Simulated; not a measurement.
# TiH (quartet): B3LYP, wB97M-V, B2PLYP over vertical spin and charge gaps, def2-QZVPP

How well do these functionals follow the top wave-function level for TiH (quartet) over vertical spin and charge gaps?

Method: def2-QZVPP, all electrons in the functionals, frozen cores in the correlation of double hybrids and RPA; program: unnamed code, Gaussian basis.

To be run: B3LYP, wB97M-V, B2PLYP, at charge 0, quartet; charge 0, doublet; charge 0, sextet; charge 1, triplet; charge 1, quintet.

### 1 What is computed

The geometry is a PBE0/def2-TZVP stationary point (not a proven minimum).

2 atoms, charge 0, spin multiplicity 4.

Atoms are counted from 1 here; the program's logs count them from 0.

Bond lengths: Ti1–H2 1.754 Å.

No dispersion term is added; wB97M-V holds VV10 nonlocal correlation. B3LYP takes the VWN-RPA correlation.

The geometry shown and the zero of energy belong to the point charge 0, quartet. The yardstick, UCCSD(T), and other wave-function levels (R restricted, U unrestricted, valence and pair active spaces) come from earlier runs.

### 2 B3LYP, charge 0, quartet

in.yaml reads:

```yaml
crystal:
  periodic: [false, false, false]
  atoms:
    - {symbol: Ti, position_ang: [0.000000, 0.000000, 0.000000]}
    - {symbol: H, position_ang: [0.000000, 0.000000, 1.753968]}
basis:
  gaussian: {orbitals: "def2-QZVPP.json"}
magnetization: {spin_polarized: true, initial_magnetization: 3}
hamiltonian: {xc: {name: B3LYP}}
```

On the command line:

```
> dft run in.yaml --threads 2 --pin off --events-out ev --progress --plain --max-ram 24576MiB --backend cuda --devices 0, --max-vram 18GiB
```

Output:

```text
Functional definition: B3LYP
  name "B3LYP"
  cite "Stephens, Devlin, Chabalowski & Frisch, J. Phys. Chem. 98, 11623 (1994) doi:10.1021/j100096a001"
  cite "Becke, Phys. Rev. A 38, 3098 (1988) doi:10.1103/PhysRevA.38.3098"
  cite "Lee, Yang & Parr, Phys. Rev. B 37, 785 (1988) doi:10.1103/PhysRevB.37.785"
  cite "Vosko, Wilk & Nusair, Can. J. Phys. 58, 1200 (1980) doi:10.1139/p80-159"
  parameter a0 = 0.2
  parameter ax = 0.72
  parameter ac = 0.81
  exchange = (1 - a0 - ax)*slater_x + ax*b88_x + a0*exact_x
  correlation = (1 - ac)*vwn_rpa_c + ac*lyp_c
613 factors; their error is unknown
mean field evaluation 1: about -23124.1548 eV, gradient 3.1e1 eV
mean field evaluation 2: about -23095.2419 eV, gradient 6.7e1 eV
mean field evaluation 4: about -23128.5385 eV, gradient 5.2e0 eV
mean field evaluation 8: about -23128.7836 eV, gradient 7.3e-2 eV
mean field evaluation 16: about -23128.8156 eV, gradient 2.3e-3 eV
mean field evaluation 32: about -23129.3191 eV, gradient 7.2e-4 eV
mean field evaluation 64: about -23129.2002 eV, gradient 2.9e0 eV
mean field -23129.31905102 eV, -849.9867975094 hartree, gradient 1.1e-5 eV, S^2 3.758506; 9 other end points of the search recorded, 0 dependent functions left out
reference -23129.31923649 eV, -849.9868043252 hartree; 13, 10 occupied and 110, 113 virtual orbitals, 613 factors
Total energy: -23129.31923649 eV, -849.9868043252 hartree
```

It took 11 s on 1 × H100 (card shared with other runs) with 2 threads of AMD EPYC 7R13, shared host; peak host memory 0.8 GiB.

From the report: ⟨S²⟩ of the determinant 3.759 (pure quartet: 3.75).

### 3 B3LYP, charge 0, doublet

in.yaml, as its differences from that of step 2:

```diff
@@ -7,3 +7,3 @@
   gaussian: {orbitals: "def2-QZVPP.json"}
-magnetization: {spin_polarized: true, initial_magnetization: 3}
+magnetization: {spin_polarized: true, initial_magnetization: 1}
 hamiltonian: {xc: {name: B3LYP}}
```

Launched as before.

Output, cut to the lines that bear on the results:

```text
Functional definition: B3LYP
  name "B3LYP"
  cite "Stephens, Devlin, Chabalowski & Frisch, J. Phys. Chem. 98, 11623 (1994) doi:10.1021/j100096a001"
  cite "Becke, Phys. Rev. A 38, 3098 (1988) doi:10.1103/PhysRevA.38.3098"
  cite "Lee, Yang & Parr, Phys. Rev. B 37, 785 (1988) doi:10.1103/PhysRevB.37.785"
  cite "Vosko, Wilk & Nusair, Can. J. Phys. 58, 1200 (1980) doi:10.1139/p80-159"
[...]
613 factors; their error is unknown
[...]
mean field -23128.87277578 eV, -849.9703971968 hartree, gradient 2.5e-6 eV, S^2 1.648806; 11 other end points of the search recorded, 0 dependent functions left out
reference -23128.87295843 eV, -849.9704039091 hartree; 12, 11 occupied and 111, 112 virtual orbitals, 613 factors
Total energy: -23128.87295843 eV, -849.9704039091 hartree
```

Wall time 31 s (1 × H100 (card shared with other runs) with 2 threads of AMD EPYC 7R13, shared host); peak host memory 0.81 GiB.

From the report: ⟨S²⟩ of the determinant 1.649 (pure doublet: 0.75). The determinant is far from a pure spin state, so its energy mixes those of several spin states (harmless only where they are near-degenerate, as at dissociation).

From charge 0, quartet: +43.1 kJ/mol.

### 4 B3LYP, charge 0, sextet

in.yaml, as its differences from that of step 3:

```diff
@@ -7,3 +7,3 @@
   gaussian: {orbitals: "def2-QZVPP.json"}
-magnetization: {spin_polarized: true, initial_magnetization: 1}
+magnetization: {spin_polarized: true, initial_magnetization: 5}
 hamiltonian: {xc: {name: B3LYP}}
```

Same command.

Output, cut to the lines that bear on the results:

```text
Functional definition: B3LYP
  name "B3LYP"
  cite "Stephens, Devlin, Chabalowski & Frisch, J. Phys. Chem. 98, 11623 (1994) doi:10.1021/j100096a001"
  cite "Becke, Phys. Rev. A 38, 3098 (1988) doi:10.1103/PhysRevA.38.3098"
  cite "Lee, Yang & Parr, Phys. Rev. B 37, 785 (1988) doi:10.1103/PhysRevB.37.785"
  cite "Vosko, Wilk & Nusair, Can. J. Phys. 58, 1200 (1980) doi:10.1139/p80-159"
[...]
613 factors; their error is unknown
[...]
mean field -23125.76927059 eV, -849.8563454849 hartree, gradient 2.2e-5 eV, S^2 8.750493; 2 other end points of the search recorded, 0 dependent functions left out
reference -23125.76948220 eV, -849.8563532614 hartree; 14, 9 occupied and 109, 114 virtual orbitals, 613 factors
Total energy: -23125.76948220 eV, -849.8563532614 hartree
```

Run time: 6 s. Hardware: 1 × H100 (card shared with other runs) with 2 threads of AMD EPYC 7R13, shared host; peak host memory 0.8 GiB.

From the report: ⟨S²⟩ of the determinant 8.750 (pure sextet: 8.75).

From charge 0, quartet: +342.5 kJ/mol.

### 5 B3LYP, charge 1, triplet

in.yaml, as its differences from that of step 4:

```diff
@@ -7,3 +7,4 @@
   gaussian: {orbitals: "def2-QZVPP.json"}
-magnetization: {spin_polarized: true, initial_magnetization: 5}
+total_charge: 1
+magnetization: {spin_polarized: true, initial_magnetization: 2}
 hamiltonian: {xc: {name: B3LYP}}
```

The command is unchanged.

Output, cut to the lines that bear on the results:

```text
Functional definition: B3LYP
  name "B3LYP"
  cite "Stephens, Devlin, Chabalowski & Frisch, J. Phys. Chem. 98, 11623 (1994) doi:10.1021/j100096a001"
  cite "Becke, Phys. Rev. A 38, 3098 (1988) doi:10.1103/PhysRevA.38.3098"
  cite "Lee, Yang & Parr, Phys. Rev. B 37, 785 (1988) doi:10.1103/PhysRevB.37.785"
  cite "Vosko, Wilk & Nusair, Can. J. Phys. 58, 1200 (1980) doi:10.1139/p80-159"
[...]
613 factors; their error is unknown
[...]
mean field -23122.56421027 eV, -849.7385616904 hartree, gradient 8.7e-6 eV, S^2 2.010492; 6 other end points of the search recorded, 0 dependent functions left out
reference -23122.56440623 eV, -849.7385688918 hartree; 12, 10 occupied and 111, 113 virtual orbitals, 613 factors
Total energy: -23122.56440623 eV, -849.7385688918 hartree
```

Wall time 9.5 s (1 × H100 (card shared with other runs) with 2 threads of AMD EPYC 7R13, shared host); peak host memory 0.79 GiB.

From the report: ⟨S²⟩ of the determinant 2.010 (pure triplet: 2.00).

From charge 0, quartet: +651.7 kJ/mol.

### 6 B3LYP, charge 1, quintet

in.yaml, as its differences from that of step 5:

```diff
@@ -8,3 +8,3 @@
 total_charge: 1
-magnetization: {spin_polarized: true, initial_magnetization: 2}
+magnetization: {spin_polarized: true, initial_magnetization: 4}
 hamiltonian: {xc: {name: B3LYP}}
```

The command is unchanged.

Output, cut to the lines that bear on the results:

```text
Functional definition: B3LYP
  name "B3LYP"
  cite "Stephens, Devlin, Chabalowski & Frisch, J. Phys. Chem. 98, 11623 (1994) doi:10.1021/j100096a001"
  cite "Becke, Phys. Rev. A 38, 3098 (1988) doi:10.1103/PhysRevA.38.3098"
  cite "Lee, Yang & Parr, Phys. Rev. B 37, 785 (1988) doi:10.1103/PhysRevB.37.785"
  cite "Vosko, Wilk & Nusair, Can. J. Phys. 58, 1200 (1980) doi:10.1139/p80-159"
[...]
613 factors; their error is unknown
[...]
mean field -23119.98941787 eV, -849.6439398152 hartree, gradient 2.1e-6 eV, S^2 6.000579; 2 other end points of the search recorded, 0 dependent functions left out
reference -23119.98962927 eV, -849.6439475837 hartree; 13, 9 occupied and 110, 114 virtual orbitals, 613 factors
Total energy: -23119.98962927 eV, -849.6439475837 hartree
```

Run time: 11 s. Hardware: 1 × H100 (card shared with other runs) with 2 threads of AMD EPYC 7R13, shared host; peak host memory 0.8 GiB.

From the report: ⟨S²⟩ of the determinant 6.001 (pure quintet: 6.00).

From charge 0, quartet: +900.2 kJ/mol.

### 7 wB97M-V, charge 0, quartet

in.yaml reads:

```yaml
crystal:
  periodic: [false, false, false]
  atoms:
    - {symbol: Ti, position_ang: [0.000000, 0.000000, 0.000000]}
    - {symbol: H, position_ang: [0.000000, 0.000000, 1.753968]}
basis:
  gaussian: {orbitals: "def2-QZVPP.json"}
magnetization: {spin_polarized: true, initial_magnetization: 3}
hamiltonian: {xc: {name: wB97M-V}}
output: {orbitals: {seedname: orbitals}}
```

Launched as before.

Output, cut to the lines that bear on the results:

```text
Functional definition: wB97M-V
  name "wB97M-V"
  cite "Mardirossian & Head-Gordon, J. Chem. Phys. 144, 214110 (2016) doi:10.1063/1.4952647"
  cite "Becke, J. Chem. Phys. 107, 8554 (1997) doi:10.1063/1.475007"
  cite "Vydrov & Van Voorhis, J. Chem. Phys. 133, 244103 (2010) doi:10.1063/1.3521275"
  # Of w^i u^j: cxij and so on, Table III.
[...]
  gx(w, u) = 1 - cx + cx01*u + cx10*w
  gss(w, u) = css00 + css04*u^4 + css10*w + css20*w^2 + css43*w^4*u^3
  gos(w, u) = cos00 + cos10*w + (cos20 + cos21*u)*w^2 + (cos60 + cos61*u)*w^6
[...]
      + integral(e_c_pw_mod_opposite_spin*gos(b97_w_opposite, b97_u_opposite)) + vv10(b, c)
601 factors; their error is unknown
120 factors; integrals over basis functions are off by at most 2.5e-4 eV
[...]
mean field -23126.89804062 eV, -849.8978270181 hartree, gradient 2.8e-6 eV, S^2 3.759801; 10 other end points of the search recorded, 0 dependent functions left out
reference -23126.89808421 eV, -849.8978286200 hartree; 13, 10 occupied and 110, 113 virtual orbitals, 601 factors
Total energy: -23126.89808421 eV, -849.8978286200 hartree
```

It took 21 s on 1 × H100 (card shared with other runs) with 2 threads of AMD EPYC 7R13, shared host; peak host memory 0.9 GiB.

From the report: ⟨S²⟩ of the determinant 3.760 (pure quartet: 3.75).

### 8 wB97M-V, charge 0, doublet

in.yaml, as its differences from that of step 7:

```diff
@@ -7,3 +7,3 @@
   gaussian: {orbitals: "def2-QZVPP.json"}
-magnetization: {spin_polarized: true, initial_magnetization: 3}
+magnetization: {spin_polarized: true, initial_magnetization: 1}
 hamiltonian: {xc: {name: wB97M-V}}
```

Launched as before.

Output, cut to the lines that bear on the results:

```text
Functional definition: wB97M-V
  name "wB97M-V"
  cite "Mardirossian & Head-Gordon, J. Chem. Phys. 144, 214110 (2016) doi:10.1063/1.4952647"
  cite "Becke, J. Chem. Phys. 107, 8554 (1997) doi:10.1063/1.475007"
  cite "Vydrov & Van Voorhis, J. Chem. Phys. 133, 244103 (2010) doi:10.1063/1.3521275"
  # Of w^i u^j: cxij and so on, Table III.
[...]
  gx(w, u) = 1 - cx + cx01*u + cx10*w
  gss(w, u) = css00 + css04*u^4 + css10*w + css20*w^2 + css43*w^4*u^3
  gos(w, u) = cos00 + cos10*w + (cos20 + cos21*u)*w^2 + (cos60 + cos61*u)*w^6
[...]
      + integral(e_c_pw_mod_opposite_spin*gos(b97_w_opposite, b97_u_opposite)) + vv10(b, c)
601 factors; their error is unknown
120 factors; integrals over basis functions are off by at most 2.5e-4 eV
[...]
mean field -23126.53459462 eV, -849.8844706242 hartree, gradient 5.5e-6 eV, S^2 1.752909; 15 other end points of the search recorded, 0 dependent functions left out
reference -23126.53463708 eV, -849.8844721846 hartree; 12, 11 occupied and 111, 112 virtual orbitals, 601 factors
Total energy: -23126.53463708 eV, -849.8844721846 hartree
```

Run time: 40 s. Hardware: 1 × H100 (card shared with other runs) with 2 threads of AMD EPYC 7R13, shared host; peak host memory 0.91 GiB.

From the report: ⟨S²⟩ of the determinant 1.753 (pure doublet: 0.75). The determinant is far from a pure spin state, so its energy mixes those of several spin states (harmless only where they are near-degenerate, as at dissociation).

From charge 0, quartet: +35.1 kJ/mol.

### 9 wB97M-V, charge 0, sextet

in.yaml, as its differences from that of step 8:

```diff
@@ -7,3 +7,3 @@
   gaussian: {orbitals: "def2-QZVPP.json"}
-magnetization: {spin_polarized: true, initial_magnetization: 1}
+magnetization: {spin_polarized: true, initial_magnetization: 5}
 hamiltonian: {xc: {name: wB97M-V}}
```

The command is unchanged.

Output, cut to the lines that bear on the results:

```text
Functional definition: wB97M-V
  name "wB97M-V"
  cite "Mardirossian & Head-Gordon, J. Chem. Phys. 144, 214110 (2016) doi:10.1063/1.4952647"
  cite "Becke, J. Chem. Phys. 107, 8554 (1997) doi:10.1063/1.475007"
  cite "Vydrov & Van Voorhis, J. Chem. Phys. 133, 244103 (2010) doi:10.1063/1.3521275"
  # Of w^i u^j: cxij and so on, Table III.
[...]
  gx(w, u) = 1 - cx + cx01*u + cx10*w
  gss(w, u) = css00 + css04*u^4 + css10*w + css20*w^2 + css43*w^4*u^3
  gos(w, u) = cos00 + cos10*w + (cos20 + cos21*u)*w^2 + (cos60 + cos61*u)*w^6
[...]
      + integral(e_c_pw_mod_opposite_spin*gos(b97_w_opposite, b97_u_opposite)) + vv10(b, c)
601 factors; their error is unknown
120 factors; integrals over basis functions are off by at most 2.5e-4 eV
[...]
mean field -23123.38341206 eV, -849.7686668010 hartree, gradient 1.8e-5 eV, S^2 8.750616; 2 other end points of the search recorded, 0 dependent functions left out
reference -23123.38345078 eV, -849.7686682238 hartree; 14, 9 occupied and 109, 114 virtual orbitals, 601 factors
Total energy: -23123.38345078 eV, -849.7686682238 hartree
```

It took 8.5 s on 1 × H100 (card shared with other runs) with 2 threads of AMD EPYC 7R13, shared host; peak host memory 0.9 GiB.

From the report: ⟨S²⟩ of the determinant 8.751 (pure sextet: 8.75).

From charge 0, quartet: +339.1 kJ/mol.

(Part 1 of 2 ends here.)
